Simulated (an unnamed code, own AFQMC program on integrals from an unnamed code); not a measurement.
# YSi (quartet): quantum Monte Carlo beside coupled cluster, def2-TZVP

Aim: compute YSi (quartet) with auxiliary-field quantum Monte Carlo on the same integrals as coupled cluster, and set the energies side by side.

Computed with the unnamed code, Gaussian basis, and an in-house AFQMC program on its integrals; all values are calculated. Level: def2-TZVP, frozen cores.

The runs, in order: PBE (unrestricted); CCSD(T) on UHF; CCSDT(Q) on UHF; r2SCAN (unrestricted); PBE0 (unrestricted); B3LYP (unrestricted); wB97M-V (unrestricted); B2PLYP (unrestricted); Phaseless AFQMC, CISD trial on UHF; Phaseless AFQMC, single-determinant trial on UHF; Free-projection AFQMC, CISD trial on UHF.

1 further run of the same task is left out (it didn't finish).

### 1 The geometry

The geometry is a PBE0/def2-TZVP stationary point (not a proven minimum) of the parent state, kept for this charge and spin. No spin-orbit coupling is included. Elements past krypton take def2 core potentials.

2 atoms, charge 0, spin multiplicity 4.

Atoms are counted from 1 here; the program's logs count them from 0.

Bond lengths: Y1–Si2 2.649 Å.

### 2 PBE (unrestricted)

File in.yaml:

```yaml
crystal:
  periodic: [false, false, false]
  atoms:
    - {symbol: Y, position_ang: [0.000000, 0.000000, 0.000000]}
    - {symbol: Si, position_ang: [0.000000, 0.000000, 2.649000]}
basis:
  gaussian: {orbitals: def2-TZVP}
magnetization: {spin_polarized: true, initial_magnetization: 3}
hamiltonian: {xc: {name: PBE}}
output: {orbitals: {seedname: orbitals}}
```

Launch:

```sh
dft run in.yaml --threads 1 --pin off --events-out ev --progress --plain --max-ram 8192MiB --backend cpu
```

The program printed:

```text
Functional definition: PBE
  name "PBE"
  cite "Perdew, Burke & Ernzerhof, Phys. Rev. Lett. 77, 3865 (1996) doi:10.1103/PhysRevLett.77.3865"
  parent pbe
  parameter kappa = 0.804
  parameter beta = 0.06672455060314922
  exchange = pbe_x(kappa = kappa, mu = beta*pi^2/3)
  correlation = pbe_c(beta = beta)
588 factors; their error is unknown
mean field evaluation 1: about -8909.9267 eV, gradient 1.7e1 eV
mean field evaluation 2: about -8874.8515 eV, gradient 4.9e1 eV
mean field evaluation 4: about -8910.9341 eV, gradient 1.4e1 eV
mean field evaluation 8: about -8912.9797 eV, gradient 3.6e-2 eV
mean field evaluation 16: about -8912.9728 eV, gradient 4.2e-4 eV
mean field evaluation 32: about -8912.2481 eV, gradient 1.0e-1 eV
mean field evaluation 64: about -8912.3970 eV, gradient 4.7e-6 eV
mean field evaluation 96: about -8910.5337 eV, gradient 8.5e0 eV
mean field evaluation 128: about -8911.4830 eV, gradient 4.8e-1 eV
mean field -8912.97276610 eV, -327.5457077241 hartree, gradient 5.2e-6 eV, S^2 3.782910; 12 other end points of the search recorded, 0 dependent functions left out
reference -8912.97279940 eV, -327.5457089481 hartree; 14, 11 occupied and 63, 66 virtual orbitals, 588 factors
Total energy: -8912.97279940 eV, -327.5457089481 hartree
```

Run time: 15 s. Hardware: 1 thread of AMD EPYC 7R13 (Zen 3), shared host; peak memory 1.6 GiB.

From the report: ⟨S²⟩ of the determinant 3.783 (pure quartet: 3.75).

### 3 CCSD(T) on UHF

Changes to in.yaml since step 2:

```diff
@@ -8,3 +8,2 @@
 magnetization: {spin_polarized: true, initial_magnetization: 3}
-hamiltonian: {xc: {name: PBE}}
-output: {orbitals: {seedname: orbitals}}
+correlation: {method: ccsd_t, electrons: outside_noble_gas, hamiltonian_folder: ham}
```

Launch:

```sh
dft run in.yaml --threads 1 --pin off --events-out ev --progress --plain --max-ram 24576MiB --backend cuda --devices 0, --max-vram 18GiB
```

The program printed:

```text
Functional definition: HF
  name "HF"
  cite "Fock, Z. Phys. 61, 126 (1930) doi:10.1007/BF01340294"
  parent pbe
  exchange = exact_x
  correlation = 0
579 factors; integrals over basis functions are off by at most 1.0e-3 eV
mean field evaluation 1: about -8888.9370 eV, gradient 1.1e1 eV
mean field evaluation 2: about -8889.0145 eV, gradient 1.1e1 eV
mean field evaluation 4: about -8890.5342 eV, gradient 1.5e0 eV
mean field evaluation 8: about -8890.7818 eV, gradient 6.6e-1 eV
mean field evaluation 16: about -8890.8732 eV, gradient 4.4e-4 eV
mean field evaluation 32: about -8889.6062 eV, gradient 4.0e-1 eV
mean field evaluation 64: about -8890.7381 eV, gradient 7.7e-1 eV
mean field evaluation 96: about -8890.5111 eV, gradient 1.0e0 eV
mean field evaluation 128: about -8887.9910 eV, gradient 8.9e0 eV
mean field evaluation 160: about -8887.3164 eV, gradient 1.3e1 eV
mean field evaluation 192: about -8890.8515 eV, gradient 4.6e-1 eV
mean field evaluation 224: about -8890.8724 eV, gradient 5.8e-2 eV
mean field evaluation 256: about -8890.3641 eV, gradient 1.5e0 eV
mean field evaluation 288: about -8890.4181 eV, gradient 2.3e0 eV
mean field evaluation 320: about -8890.1952 eV, gradient 3.6e-1 eV
mean field evaluation 352: about -8888.7977 eV, gradient 6.2e0 eV
mean field evaluation 384: about -8886.4422 eV, gradient 8.5e0 eV
mean field evaluation 416: about -8890.1028 eV, gradient 4.6e-1 eV
mean field evaluation 448: about -8890.1322 eV, gradient 5.8e-3 eV
mean field evaluation 480: about -8888.2507 eV, gradient 4.1e0 eV
mean field evaluation 512: about -8890.1322 eV, gradient 1.8e-3 eV
mean field evaluation 544: about -8890.2992 eV, gradient 2.8e-2 eV
mean field evaluation 576: about -8889.5473 eV, gradient 3.0e0 eV
mean field evaluation 608: about -8890.2080 eV, gradient 2.0e-2 eV
mean field evaluation 640: about -8890.2039 eV, gradient 7.1e-2 eV
mean field evaluation 672: about -8890.1161 eV, gradient 4.5e-1 eV
mean field evaluation 704: about -8890.2083 eV, gradient 7.1e-3 eV
mean field evaluation 736: about -8889.6791 eV, gradient 1.6e0 eV
mean field evaluation 768: about -8890.1812 eV, gradient 1.6e0 eV
mean field evaluation 800: about -8890.2441 eV, gradient 1.4e0 eV
mean field evaluation 832: about -8889.7859 eV, gradient 3.9e-3 eV
mean field evaluation 864: about -8890.4318 eV, gradient 3.8e-1 eV
mean field evaluation 896: about -8890.4254 eV, gradient 4.3e-1 eV
mean field evaluation 928: about -8889.5735 eV, gradient 3.1e-1 eV
mean field evaluation 960: about -8890.4671 eV, gradient 5.7e-1 eV
mean field evaluation 992: about -8890.4176 eV, gradient 4.4e-1 eV
mean field evaluation 1024: about -8890.1004 eV, gradient 6.8e-1 eV
mean field evaluation 1056: about -8888.3644 eV, gradient 8.7e0 eV
mean field evaluation 1088: about -8888.0757 eV, gradient 9.8e0 eV
mean field evaluation 1120: about -8886.8616 eV, gradient 1.4e1 eV
mean field evaluation 1152: about -8886.7757 eV, gradient 7.4e0 eV
mean field evaluation 1184: about -8889.7812 eV, gradient 5.7e-1 eV
mean field -8890.87319515 eV, -326.7335634715 hartree, gradient 3.0e-6 eV, S^2 4.236274; 26 other end points of the search recorded, 0 dependent functions left out
determinant -8890.87319515 eV, -326.7335634715 hartree, with singles and doubles -8894.43103905 eV, -326.8643118233 hartree
determinant -8890.29928097 eV, -326.7124725145 hartree, with singles and doubles -8893.49573980 eV, -326.8299402097 hartree
determinant -8890.20843102 eV, -326.7091338403 hartree, with singles and doubles -8893.81641325 eV, -326.8417247415 hartree
determinant -8890.15386615 eV, -326.7071286182 hartree, with singles and doubles -8893.23569867 eV, -326.8203838746 hartree
determinant -8890.13223173 eV, -326.7063335679 hartree, with singles and doubles -8894.16043245 eV, -326.8543672141 hartree
determinant -8890.04223691 eV, -326.7030263194 hartree, with singles and doubles -8893.59164054 eV, -326.8334644970 hartree
determinant -8889.92732761 eV, -326.6988034806 hartree, with singles and doubles -8893.05504656 eV, -326.8137450318 hartree
determinant -8889.89216158 eV, -326.6975111528 hartree, with singles and doubles -8893.41394523 eV, -326.8269343147 hartree
determinant -8889.86484834 eV, -326.6965074097 hartree, with singles and doubles -8892.76061384 eV, -326.8029248290 hartree
determinant -8889.78593384 eV, -326.6936073551 hartree, with singles and doubles -8893.13035007 eV, -326.8165123848 hartree
determinant -8889.57385869 eV, -326.6858137373 hartree, with singles and doubles -8893.42319941 eV, -326.8272743996 hartree
determinant -8890.87319515 eV, -326.7335634715 hartree, with singles and doubles -8894.42936715 eV, -326.8642503821 hartree
determinant -8890.13223173 eV, -326.7063335679 hartree, with singles and doubles -8894.24620460 eV, -326.8575192825 hartree
9 core orbitals not correlated: weight in the atoms' cores, before any rotation towards them, 0.997 or more for the frozen orbitals, at most 0.002 for the correlated occupied ones
reference -8890.87319515 eV, -326.7335634715 hartree; 5, 2 occupied and 63, 66 virtual orbitals, 579 factors
second order -2.74210015 eV of doubles, -0.00000000 eV of singles
cycle   1  -3.55617119 eV  change    8.1e-7 eV  update   3.8e-6
perturbative correction -0.23035166 eV, -0.0084652673 hartree
Total energy: -8894.65971800 eV, -326.8727156196 hartree
```

It took 29 s on 1 × NVIDIA H100 80GB HBM3 with 1 thread of AMD EPYC 7R13 (Zen 3), shared host; peak host memory 1.6 GiB.

From the report: ⟨S²⟩ of the determinant 4.236 (pure quartet: 3.75); correlation -3.7865 eV; T1 0.083; largest double amplitude 0.09.

This run also writes the integrals to the folder ham.

### 4 CCSDT(Q) on UHF

Changes to in.yaml since step 3:

```diff
@@ -8,2 +8,2 @@
 magnetization: {spin_polarized: true, initial_magnetization: 3}
-correlation: {method: ccsd_t, electrons: outside_noble_gas, hamiltonian_folder: ham}
+correlation: {method: ccsdt_q, electrons: outside_noble_gas}
```

Same command.

The program printed:

```text
Functional definition: HF
  name "HF"
  cite "Fock, Z. Phys. 61, 126 (1930) doi:10.1007/BF01340294"
  parent pbe
  exchange = exact_x
  correlation = 0
1025 factors; integrals over basis functions are off by at most 1.7e-7 eV
mean field evaluation 1: about -8888.9355 eV, gradient 1.1e1 eV
mean field evaluation 2: about -8889.0152 eV, gradient 1.1e1 eV
mean field evaluation 4: about -8890.5339 eV, gradient 1.5e0 eV
mean field evaluation 8: about -8890.7819 eV, gradient 6.6e-1 eV
mean field evaluation 16: about -8890.8732 eV, gradient 4.3e-4 eV
mean field evaluation 32: about -8889.6063 eV, gradient 3.9e-1 eV
mean field evaluation 64: about -8890.8671 eV, gradient 2.6e-1 eV
mean field evaluation 96: about -8890.8732 eV, gradient 1.1e-2 eV
mean field evaluation 128: about -8890.8732 eV, gradient 2.9e-3 eV
mean field evaluation 160: about -8890.8526 eV, gradient 4.5e-1 eV
mean field evaluation 192: about -8890.4163 eV, gradient 2.7e0 eV
mean field evaluation 224: about -8890.0070 eV, gradient 1.8e0 eV
mean field evaluation 256: about -8888.4654 eV, gradient 7.0e0 eV
mean field evaluation 288: about -8889.8649 eV, gradient 7.5e-3 eV
mean field evaluation 320: about -8890.2065 eV, gradient 1.8e-1 eV
mean field evaluation 352: about -8887.4960 eV, gradient 7.4e0 eV
mean field evaluation 384: about -8890.1241 eV, gradient 3.9e-1 eV
mean field evaluation 416: about -8889.6234 eV, gradient 1.3e0 eV
mean field evaluation 448: about -8888.0780 eV, gradient 5.1e0 eV
mean field evaluation 480: about -8889.2554 eV, gradient 1.8e0 eV
mean field evaluation 512: about -8890.1220 eV, gradient 3.4e-1 eV
mean field evaluation 544: about -8889.4472 eV, gradient 3.4e0 eV
mean field evaluation 576: about -8890.1984 eV, gradient 1.4e-1 eV
mean field evaluation 608: about -8889.9169 eV, gradient 8.2e-1 eV
mean field evaluation 640: about -8890.2083 eV, gradient 1.3e-2 eV
mean field evaluation 672: about -8890.2051 eV, gradient 5.3e-2 eV
mean field evaluation 704: about -8890.0408 eV, gradient 8.2e-2 eV
mean field evaluation 736: about -8890.3935 eV, gradient 4.2e-1 eV
mean field evaluation 768: about -8890.2961 eV, gradient 1.2e0 eV
mean field evaluation 800: about -8890.3341 eV, gradient 1.2e0 eV
mean field evaluation 832: about -8890.3363 eV, gradient 5.9e-1 eV
mean field evaluation 864: about -8890.3528 eV, gradient 1.2e0 eV
mean field evaluation 896: about -8890.5101 eV, gradient 5.9e-1 eV
mean field evaluation 928: about -8889.9416 eV, gradient 1.4e0 eV
mean field evaluation 960: about -8890.4687 eV, gradient 4.6e-1 eV
mean field evaluation 992: about -8890.4702 eV, gradient 4.6e-1 eV
mean field evaluation 1024: about -8887.5645 eV, gradient 8.0e0 eV
mean field evaluation 1056: about -8887.9591 eV, gradient 4.3e0 eV
mean field evaluation 1088: about -8886.6054 eV, gradient 1.0e1 eV
mean field evaluation 1120: about -8890.1322 eV, gradient 2.0e-2 eV
mean field -8890.87320072 eV, -326.7335636763 hartree, gradient 2.6e-6 eV, S^2 4.236276; 24 other end points of the search recorded, 0 dependent functions left out
determinant -8890.87320072 eV, -326.7335636763 hartree, with singles and doubles -8894.43067648 eV, -326.8642984990 hartree
determinant -8890.29928783 eV, -326.7124727664 hartree, with singles and doubles -8893.49556826 eV, -326.8299339057 hartree
determinant -8890.20843813 eV, -326.7091341014 hartree, with singles and doubles -8893.81596330 eV, -326.8417082063 hartree
determinant -8890.13223622 eV, -326.7063337332 hartree, with singles and doubles -8894.16044190 eV, -326.8543675614 hartree
determinant -8890.04224074 eV, -326.7030264602 hartree, with singles and doubles -8893.59159160 eV, -326.8334626983 hartree
determinant -8889.92733021 eV, -326.6988035759 hartree, with singles and doubles -8893.05470786 eV, -326.8137325848 hartree
determinant -8889.89216622 eV, -326.6975113234 hartree, with singles and doubles -8893.41397073 eV, -326.8269352520 hartree
determinant -8889.86485603 eV, -326.6965076923 hartree, with singles and doubles -8892.76047135 eV, -326.8029195927 hartree
determinant -8889.78594213 eV, -326.6936076599 hartree, with singles and doubles -8893.12989757 eV, -326.8164957559 hartree
determinant -8889.57386651 eV, -326.6858140246 hartree, with singles and doubles -8893.42316842 eV, -326.8272732607 hartree
determinant -8890.87320072 eV, -326.7335636763 hartree, with singles and doubles -8894.42936868 eV, -326.8642504381 hartree
determinant -8890.13223622 eV, -326.7063337332 hartree, with singles and doubles -8894.24620718 eV, -326.8575193772 hartree
9 core orbitals not correlated: weight in the atoms' cores, before any rotation towards them, 0.997 or more for the frozen orbitals, at most 0.002 for the correlated occupied ones
reference -8890.87320072 eV, -326.7335636763 hartree; 5, 2 occupied and 63, 66 virtual orbitals, 1025 factors
second order -2.74210183 eV of doubles, -0.00000000 eV of singles
cycle   1  -3.17828425 eV  change   -4.4e-1 eV  update   1.1e-1
cycle   2  -3.58631084 eV  change   -4.1e-1 eV  update   6.4e-2
cycle   3  -3.75504211 eV  change   -1.7e-1 eV  update   4.8e-2
cycle   4  -3.75836624 eV  change   -3.3e-3 eV  update   3.1e-2
cycle   5  -3.80645315 eV  change   -4.8e-2 eV  update   1.8e-2
cycle   6  -3.83844253 eV  change   -3.2e-2 eV  update   1.2e-2
cycle   7  -3.83236646 eV  change    6.1e-3 eV  update   7.8e-3
cycle   8  -3.84596673 eV  change   -1.4e-2 eV  update   5.8e-3
cycle   9  -3.84978375 eV  change   -3.8e-3 eV  update   3.6e-3
cycle  10  -3.84634235 eV  change    3.4e-3 eV  update   2.6e-3
cycle  11  -3.85109262 eV  change   -4.8e-3 eV  update   1.8e-3
cycle  12  -3.85113112 eV  change   -3.8e-5 eV  update   1.2e-3
cycle  13  -3.85190626 eV  change   -7.8e-4 eV  update   7.4e-4
cycle  14  -3.85176683 eV  change    1.4e-4 eV  update   4.5e-4
cycle  15  -3.85170687 eV  change    6.0e-5 eV  update   3.0e-4
cycle  16  -3.85175712 eV  change   -5.0e-5 eV  update   1.8e-4
cycle  17  -3.85185117 eV  change   -9.4e-5 eV  update   1.1e-4
cycle  18  -3.85192495 eV  change   -7.4e-5 eV  update   6.5e-5
cycle  19  -3.85195167 eV  change   -2.7e-5 eV  update   4.4e-5
cycle  20  -3.85193449 eV  change    1.7e-5 eV  update   2.9e-5
cycle  21  -3.85190689 eV  change    2.8e-5 eV  update   1.9e-5
cycle  22  -3.85189625 eV  change    1.1e-5 eV  update   1.3e-5
cycle  23  -3.85189881 eV  change   -2.6e-6 eV  update   9.2e-6
cycle  24  -3.85190633 eV  change   -7.5e-6 eV  update   7.0e-6
cycle  25  -3.85191092 eV  change   -4.6e-6 eV  update   5.0e-6
cycle  26  -3.85191070 eV  change    2.2e-7 eV  update   3.7e-6
cycle  27  -3.85190961 eV  change    1.1e-6 eV  update   2.9e-6
cycle  28  -3.85190878 eV  change    8.3e-7 eV  update   2.2e-6
cycle  29  -3.85191005 eV  change   -1.3e-6 eV  update   1.6e-6
cycle  30  -3.85191176 eV  change   -1.7e-6 eV  update   1.0e-6
cycle  31  -3.85191237 eV  change   -6.1e-7 eV  update   6.0e-7
cycle  32  -3.85191232 eV  change    4.7e-8 eV  update   4.1e-7
perturbative correction -0.02298220 eV, -0.0008445802 hartree
Total energy: -8894.74809524 eV, -326.8759634234 hartree
```

It took 24 s on 1 × NVIDIA H100 80GB HBM3 with 1 thread of AMD EPYC 7R13 (Zen 3), shared host; peak host memory 1.6 GiB.

From the report: ⟨S²⟩ of the determinant 4.236 (pure quartet: 3.75); correlation -3.8749 eV; T1 0.098; largest double amplitude 0.09.

### 5 r2SCAN (unrestricted)

Changes to in.yaml since step 4:

```diff
@@ -8,2 +8,2 @@
 magnetization: {spin_polarized: true, initial_magnetization: 3}
-correlation: {method: ccsdt_q, electrons: outside_noble_gas}
+hamiltonian: {xc: {name: r2SCAN}}
```

Launch:

```sh
dft run in.yaml --threads 1 --pin off --events-out ev --progress --plain --max-ram 8192MiB --backend cpu
```

The program printed:

```text
Functional definition: r2SCAN
  name "r2SCAN"
  cite "Furness, Kaplan, Ning, Perdew & Sun, J. Phys. Chem. Lett. 11, 8208 (2020) doi:10.1021/acs.jpclett.0c02405"
  cite "Furness, Kaplan, Ning, Perdew & Sun, J. Phys. Chem. Lett. 11, 9248 (2020) doi:10.1021/acs.jpclett.0c03077"
  parent r2scan
  parameter k0 = 0.174
  parameter k1 = 0.065
  parameter a1 = 4.9479
  exchange = r2scan_x(k0 = k0, k1 = k1, a1 = a1)
  correlation = r2scan_c
588 factors; their error is unknown
mean field evaluation 1: about -8913.4241 eV, gradient 1.7e1 eV
mean field evaluation 2: about -8878.3644 eV, gradient 5.0e1 eV
mean field evaluation 4: about -8914.9543 eV, gradient 1.1e1 eV
mean field evaluation 8: about -8916.2298 eV, gradient 1.6e-1 eV
mean field evaluation 16: about -8916.2252 eV, gradient 3.6e-4 eV
mean field evaluation 32: about -8916.2256 eV, gradient 2.1e-5 eV
mean field evaluation 64: about -8915.6667 eV, gradient 9.3e-2 eV
mean field evaluation 96: about -8916.2248 eV, gradient 1.3e-1 eV
mean field evaluation 128: about -8915.7806 eV, gradient 1.7e-6 eV
mean field evaluation 160: about -8912.8149 eV, gradient 1.2e1 eV
mean field evaluation 192: about -8914.8495 eV, gradient 2.5e0 eV
mean field -8916.22564727 eV, -327.6652489024 hartree, gradient 8.4e-6 eV, S^2 3.882635; 9 other end points of the search recorded, 0 dependent functions left out
reference -8916.22567722 eV, -327.6652500032 hartree; 14, 11 occupied and 63, 66 virtual orbitals, 588 factors
Total energy: -8916.22567722 eV, -327.6652500032 hartree
```

Run time: 67 s. Hardware: 1 thread of AMD EPYC 7R13 (Zen 3), shared host; peak memory 1.6 GiB.

From the report: ⟨S²⟩ of the determinant 3.883 (pure quartet: 3.75).

### 6 PBE0 (unrestricted)

Changes to in.yaml since step 5:

```diff
@@ -8,2 +8,3 @@
 magnetization: {spin_polarized: true, initial_magnetization: 3}
-hamiltonian: {xc: {name: r2SCAN}}
+hamiltonian: {xc: {name: PBE0}}
+output: {orbitals: {seedname: orbitals}}
```

Launched as before.

The program printed:

```text
Functional definition: PBE0
  name "PBE0"
  cite "Adamo & Barone, J. Chem. Phys. 110, 6158 (1999) doi:10.1063/1.478522"
  cite "Perdew, Burke & Ernzerhof, Phys. Rev. Lett. 77, 3865 (1996) doi:10.1103/PhysRevLett.77.3865"
  parent pbe
  parameter a = 0.25
  parameter kappa = 0.804
  parameter beta = 0.06672455060314922
  exchange = (1 - a)*pbe_x(kappa = kappa, mu = beta*pi^2/3) + a*exact_x
  correlation = pbe_c(beta = beta)
650 factors; their error is unknown
mean field evaluation 1: about -8910.4795 eV, gradient 1.6e1 eV
mean field evaluation 2: about -8890.9749 eV, gradient 4.6e1 eV
mean field evaluation 4: about -8912.9426 eV, gradient 3.2e0 eV
mean field evaluation 8: about -8913.0639 eV, gradient 8.8e-2 eV
mean field evaluation 16: about -8913.1169 eV, gradient 4.3e-4 eV
mean field evaluation 32: about -8913.0208 eV, gradient 7.6e-1 eV
mean field -8913.11693230 eV, -327.5510057342 hartree, gradient 1.6e-5 eV, S^2 3.826939; 4 other end points of the search recorded, 0 dependent functions left out
reference -8913.11695706 eV, -327.5510066443 hartree; 14, 11 occupied and 63, 66 virtual orbitals, 650 factors
Total energy: -8913.11695706 eV, -327.5510066443 hartree
```

Wall time 4.1 s (1 thread of AMD EPYC 7R13 (Zen 3), shared host); peak memory 1.7 GiB.

From the report: ⟨S²⟩ of the determinant 3.827 (pure quartet: 3.75).

### 7 B3LYP (unrestricted)

Changes to in.yaml since step 6:

```diff
@@ -8,3 +8,2 @@
 magnetization: {spin_polarized: true, initial_magnetization: 3}
-hamiltonian: {xc: {name: PBE0}}
-output: {orbitals: {seedname: orbitals}}
+hamiltonian: {xc: {name: B3LYP}}
```

Same command.

The program printed:

```text
Functional definition: B3LYP
  name "B3LYP"
  cite "Stephens, Devlin, Chabalowski & Frisch, J. Phys. Chem. 98, 11623 (1994) doi:10.1021/j100096a001"
  cite "Becke, Phys. Rev. A 38, 3098 (1988) doi:10.1103/PhysRevA.38.3098"
  cite "Lee, Yang & Parr, Phys. Rev. B 37, 785 (1988) doi:10.1103/PhysRevB.37.785"
  cite "Vosko, Wilk & Nusair, Can. J. Phys. 58, 1200 (1980) doi:10.1139/p80-159"
  parameter a0 = 0.2
  parameter ax = 0.72
  parameter ac = 0.81
  exchange = (1 - a0 - ax)*slater_x + ax*b88_x + a0*exact_x
  correlation = (1 - ac)*vwn_rpa_c + ac*lyp_c
628 factors; their error is unknown
mean field evaluation 1: about -8914.6968 eV, gradient 1.7e1 eV
mean field evaluation 2: about -8888.7358 eV, gradient 5.0e1 eV
mean field evaluation 4: about -8917.3334 eV, gradient 4.6e0 eV
mean field evaluation 8: about -8917.5544 eV, gradient 4.1e-2 eV
mean field evaluation 16: about -8917.5949 eV, gradient 1.4e-4 eV
mean field evaluation 32: about -8916.8484 eV, gradient 2.8e0 eV
mean field -8917.59485052 eV, -327.7155661936 hartree, gradient 2.0e-5 eV, S^2 3.785613; 4 other end points of the search recorded, 0 dependent functions left out
reference -8917.59502464 eV, -327.7155725927 hartree; 14, 11 occupied and 63, 66 virtual orbitals, 628 factors
Total energy: -8917.59502464 eV, -327.7155725927 hartree
```

Run time: 3.5 s. Hardware: 1 thread of AMD EPYC 7R13 (Zen 3), shared host; peak memory 1.7 GiB.

From the report: ⟨S²⟩ of the determinant 3.786 (pure quartet: 3.75).

(Continued in part 2 of 2.)
